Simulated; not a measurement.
# HfB: relativistic levels of theory

What happens to HfB at a fixed cell under these changes: no relativity; spin-orbit coupling on?

Computed with an electronic-structure code (DFT, at the level named in each step, unless a step's input says otherwise).

## Step 1: The system as given

Symmetry: Fm-3m, No. 225, cubic system. The conventional cell has a = 4.620 Å, b = 4.620 Å, c = 4.620 Å, α = 90.00°, β = 90.00°, γ = 90.00°. Hf (site symmetry m-3m) is surrounded by 6 B at 2.31 Å. B (site symmetry m-3m) has 6 Hf at 2.31 Å as nearest neighbours.

Structure file:

```xyz
2
Lattice="0.0000 2.3100 2.3100 2.3100 0.0000 2.3100 2.3100 2.3100 0.0000" Properties=species:S:1:pos:R:3 pbc="T T T"
Hf    2.3100    2.3100    2.3100
B     0.0000    0.0000    0.0000
```

The geometry is a database entry used as it stands. It may stem from high pressure or temperature, or be incomplete, so it serves as a test cell.

Atoms are numbered in the order of the input: Hf1, B2.

## Step 2: No relativity, LAPW

Contents of input.yaml:

```yaml
crystal:
  lattice:
    - [0.0, 2.31, 2.31]
    - [2.31, 0.0, 2.31]
    - [2.31, 2.31, 0.0]
  atoms:
    - { symbol: Hf, position: [0.5, 0.5, 0.5] }
    - { symbol: B, position: [0.0, 0.0, 0.0] }
kpoints:
  mp_grid: { grid: [12, 12, 12] }
  band_path:
    path:
      - [0.0, 0.0, 0.0]
      - [0.5, 0.0, 0.5]
      - [0.625, 0.25, 0.625]
      - [0.375, 0.375, 0.75]
      - [0.0, 0.0, 0.0]
      - [0.5, 0.5, 0.5]
      - [0.5, 0.25, 0.75]
      - [0.5, 0.0, 0.5]
    npoints: 5
scf:
  occupations: { method: fermi_dirac, width: 0.03 }
hamiltonian:
  xc: pbe
  pseudopotentials:
    kind: all_electron
    lapw: { basis_error: 0.0005 }
    relativity: none
output:
  forces: true
  stress: true
  eigenvalues: true
```

What it wrote, shortened:

```text
LAPW: plane waves up to 8.940 Å⁻¹, error target 5.0e-4 eV per atom; B in spheres of 0.913 Å, 5 of its electrons in bands, Dirac shells []; Hf in spheres of 1.397 Å, 42 of its electrons in bands, Dirac shells []
[...]
Pseudopotentials: kind: all_electron
Pseudopotential: Hf, LAPW, valence charge 42, Schrödinger's equation, point nucleus
Pseudopotential: B, LAPW, valence charge 5, Schrödinger's equation, point nucleus
Functional definition: PBE
[...]
Crystal: 2 atoms, lattice volume = 24.653 Å³
Basis set: ecut = 304.53215439395 eV, 307 PW (Γ), exchange–correlation at level 2
Bands: 29, of which v1, the nominal top of the filled ones, is band 24 counted from 1 (23 counted from 0)
Symmetry: 48 space group operations
Space group: Fm-3m (ITA 225), of the structure as read, at distance tolerance 2.9e-5 Å
k-points: 72 of 1728
[...]
SCF iter   1: F=—  HF=-390486.878128 eV  |F-HF|=—  |Δ(HF+E_count)|=         —  Δρ=7.13e-2  dr2=1.75e0  ethr=3.73e-3  ⟨swp⟩=2.0  Hψ=12659  notcnv=0
[...]
the basis was enlarged: its passes take 673.7 KiB over the memory plan, 1 of 1 planned eigensolver slots
[...]
SCF iter   9: F=-390486.138474 eV  HF=-390486.138474 eV  |F-HF|=2.68e-9  |Δ(HF+E_count)|=   5.89e-8  Δρ=8.22e-6  dr2=1.10e-8  ethr=7.46e-10  ⟨swp⟩=2.9  Hψ=6160  notcnv=0
[...]
NSCF: frozen V_eff on 36 k-points
SCF converged after 9 iterations
Free energy (F): -390486.138474 eV
[...]
E sigma→0 (E₀):  -390486.136674 eV
Entropy (-TS):   -0.003601 eV (-1.800 meV/atom)
Fermi energy:    20.194680 eV
[...]
--- Forces (eV/Å), atoms counted from 1 ---
  atom   1  Hf     0.00000000    -0.00000000    -0.00000000
  atom   2  B     -0.00000000     0.00000000     0.00000000
[...]
--- Stress (GPa, compression-positive) ---
       42.695520      -0.000000      -0.000000
       -0.000000      42.695520       0.000000
       -0.000000       0.000000      42.695520
  P = ⅓ Tr σ = 42.6955 GPa (426.955 kbar)
--- Band table (eV; the first three rows and the last of 72) ---
[...]
```

Run time: 20 s. Hardware: 1 thread, shared host.

This run gives: pressure 42.70 GPa; no gap.

## Step 3: Spin-orbit coupling on, LAPW

Edit input.yaml of step 2 so:

```diff
@@ -25,6 +25,3 @@
   xc: pbe
-  pseudopotentials:
-    kind: all_electron
-    lapw: { basis_error: 0.0005 }
-    relativity: none
+  pseudopotentials: { kind: all_electron, lapw: { basis_error: 0.0005 } }
 output:
@@ -33 +30,4 @@
   eigenvalues: true
+magnetization:
+  noncollinear: true
+  spin_orbit: true
```

What it wrote, shortened:

```text
LAPW: plane waves up to 9.035 Å⁻¹, error target 5.0e-4 eV per atom; Dirac's equation on spinors; B in spheres of 0.915 Å, 5 of its electrons in bands; Hf in spheres of 1.395 Å, 42 of its electrons in bands
[...]
[... 1 set-up line as earlier in the session ...]
Pseudopotential: Hf, LAPW, valence charge 42, Dirac's equation, gaussian nucleus
Pseudopotential: B, LAPW, valence charge 5, Dirac's equation, gaussian nucleus
[... 1 set-up line as earlier in the session ...]
[...]
non-collinear run that drives no moment, with spin-orbit: no starting moment large enough to seed its density (crystal.atoms[].spin), no starting occupations that ask for one, no magnetisation constraint and no magnetic field, so the semilocal B_xc is pinned to zero
Crystal: 2 atoms, lattice volume = 24.653 Å³
Basis set: ecut = 310.9939729759153 eV, 331 PW (Γ), exchange–correlation at level 2
[...]
NSCF: frozen V_eff on 36 k-points
SCF converged after 9 iterations
Magnetization: |M| = 0.0000 μB,  M = (+0.0000, +0.0000, +0.0000) μB
Absolute magnetization: 0.0000 μB (∫|m|)
  site 0: m = (+0.0000, +0.0000, +0.0000) μB, |m| = 0.0000 μB  (R = 1.40 Å)
  site 1: m = (+0.0000, +0.0000, +0.0000) μB, |m| = 0.0000 μB  (R = 0.91 Å)
Free energy (F): -411458.052097 eV
[...]
E sigma→0 (E₀):  -411458.051117 eV
Entropy (-TS):   -0.001959 eV (-0.980 meV/atom)
Fermi energy:    20.064555 eV
[...]
--- Forces (eV/Å), atoms counted from 1 ---
  atom   1  Hf     0.00000000     0.00000000     0.00000000
  atom   2  B      0.00000000    -0.00000000     0.00000000
[...]
--- Stress (GPa, compression-positive) ---
       28.970238      -0.000000      -0.000000
       -0.000000      28.970238      -0.000000
       -0.000000      -0.000000      28.970238
  P = ⅓ Tr σ = 28.9702 GPa (289.702 kbar)
--- Band table (eV; the first three rows and the last of 72) ---
[...]
```

It took 3.3 min on 1 thread, shared host.

Read from it: pressure 28.97 GPa; no gap.

Levels at the path's labelled points, in eV from the Fermi level:

```csv
point,band 43,band 44,band 45,band 46,band 47,band 48,band 49
Γ,2.04,2.04,2.04,2.04,2.32,2.32,3.86
X,-1.15,-1.15,-1.07,-1.07,2.20,2.20,2.65
U,-2.26,-2.26,-1.22,-1.22,0.30,0.30,3.12
K,-2.26,-2.26,-1.22,-1.22,0.30,0.30,3.12
Γ,2.04,2.04,2.04,2.04,2.32,2.32,3.86
L,-4.06,-4.06,-1.47,-1.47,-1.36,-1.36,6.43
W,-1.66,-1.66,-1.31,-1.31,-1.07,-1.07,5.46
X,-1.15,-1.15,-1.07,-1.07,2.20,2.20,2.65
```

## Step 4: Spin-orbit coupling on, PAW

Edit input.yaml of step 3 so:

```diff
@@ -25,3 +25,3 @@
   xc: pbe
-  pseudopotentials: { kind: all_electron, lapw: { basis_error: 0.0005 } }
+  pseudopotentials: { kind: paw_fr }
 output:
@@ -30,2 +30,3 @@
   eigenvalues: true
+  efg: { contact_densities: true }
 magnetization:
```

What it wrote, shortened:

```text
[...]
Pseudopotentials: kind: paw_fr
Pseudopotential: Hf, paw_fr, valence charge 26, recommended cutoff 420 eV (normal)#standard-fr
Pseudopotential: B, paw_fr, valence charge 3, recommended cutoff 420 eV (normal)#standard-fr
[... 1 set-up line as earlier in the session ...]
[...]
non-collinear run that drives no moment, with spin-orbit: no starting moment large enough to seed its density (crystal.atoms[].spin), no starting occupations that ask for one, no magnetisation constraint and no magnetic field, so the semilocal B_xc is pinned to zero
Crystal: 2 atoms, lattice volume = 24.653 Å³
Basis set: ecut = 420 eV, 531 PW (Γ), exchange–correlation on 48×48×48 points (8 copies of the dense FFT grid, shifted against one another)
Bands: 38, of which v1, the nominal top of the filled ones, is band 29 counted from 1 (28 counted from 0)
Symmetry: 48 space group operations + 48 with time reversal
[...]
Free energy (F): -15896.475347 eV
[...]
E sigma→0 (E₀):  -15896.474367 eV
Entropy (-TS):   -0.001960 eV (-0.980 meV/atom)
Fermi energy:    19.686825 eV
[...]
--- Forces (eV/Å), atoms counted from 1 ---
  atom   1  Hf     0.00000000    -0.00000000    -0.00000000
  atom   2  B      0.00000000    -0.00000000     0.00000000
[...]
--- Stress (GPa, compression-positive) ---
       28.922108       0.000000       0.000000
        0.000000      28.922108      -0.000000
       -0.000000      -0.000000      28.922108
  P = ⅓ Tr σ = 28.9221 GPa (289.221 kbar)
--- PAW observables at the nuclei: V_zz in 10²¹ V/m², potentials from the cell's mean, atoms counted from 1 ---
  atom   1  Hf V_zz =    -0.000000   η = 0.0000   by run symmetry: forbidden
            electrostatic potential = -14234.325620 V   contact ρ = 7589092.753022 e/Å³
  atom   2  B  V_zz =    -0.000000   η = 0.0000   by run symmetry: forbidden
            electrostatic potential = -338.108922 V   contact ρ = 488.805937 e/Å³
--- Band table (eV; the first three rows and the last of 72) ---
[...]
```

Wall time 22 s (1 thread, shared host).

In short: pressure 28.92 GPa; no gap.

## Step 5: Comparison

| run | pressure (GPa) | SCF cycles | time |
| --- | --- | --- | --- |
| no relativity, LAPW | 42.70 | 9 | 20 s |
| spin-orbit coupling on, LAPW | 28.97 | 9 | 3.3 min |
| spin-orbit coupling on, PAW | 28.92 | 8 | 22 s |

## Step 6: What came out

| quantity | value |
| --- | --- |
| pressure, no relativity, LAPW | 42.70 GPa |
| pressure, spin-orbit coupling on, LAPW | 28.97 GPa |

What this shows: Going from no relativity to the run with spin-orbit coupling (scalar and spin-orbit effects together) moves the pressure by -13.73 GPa; the heaviest element has Z = 72. With spin-orbit coupling, PAW lies -0.05 GPa from LAPW in pressure.
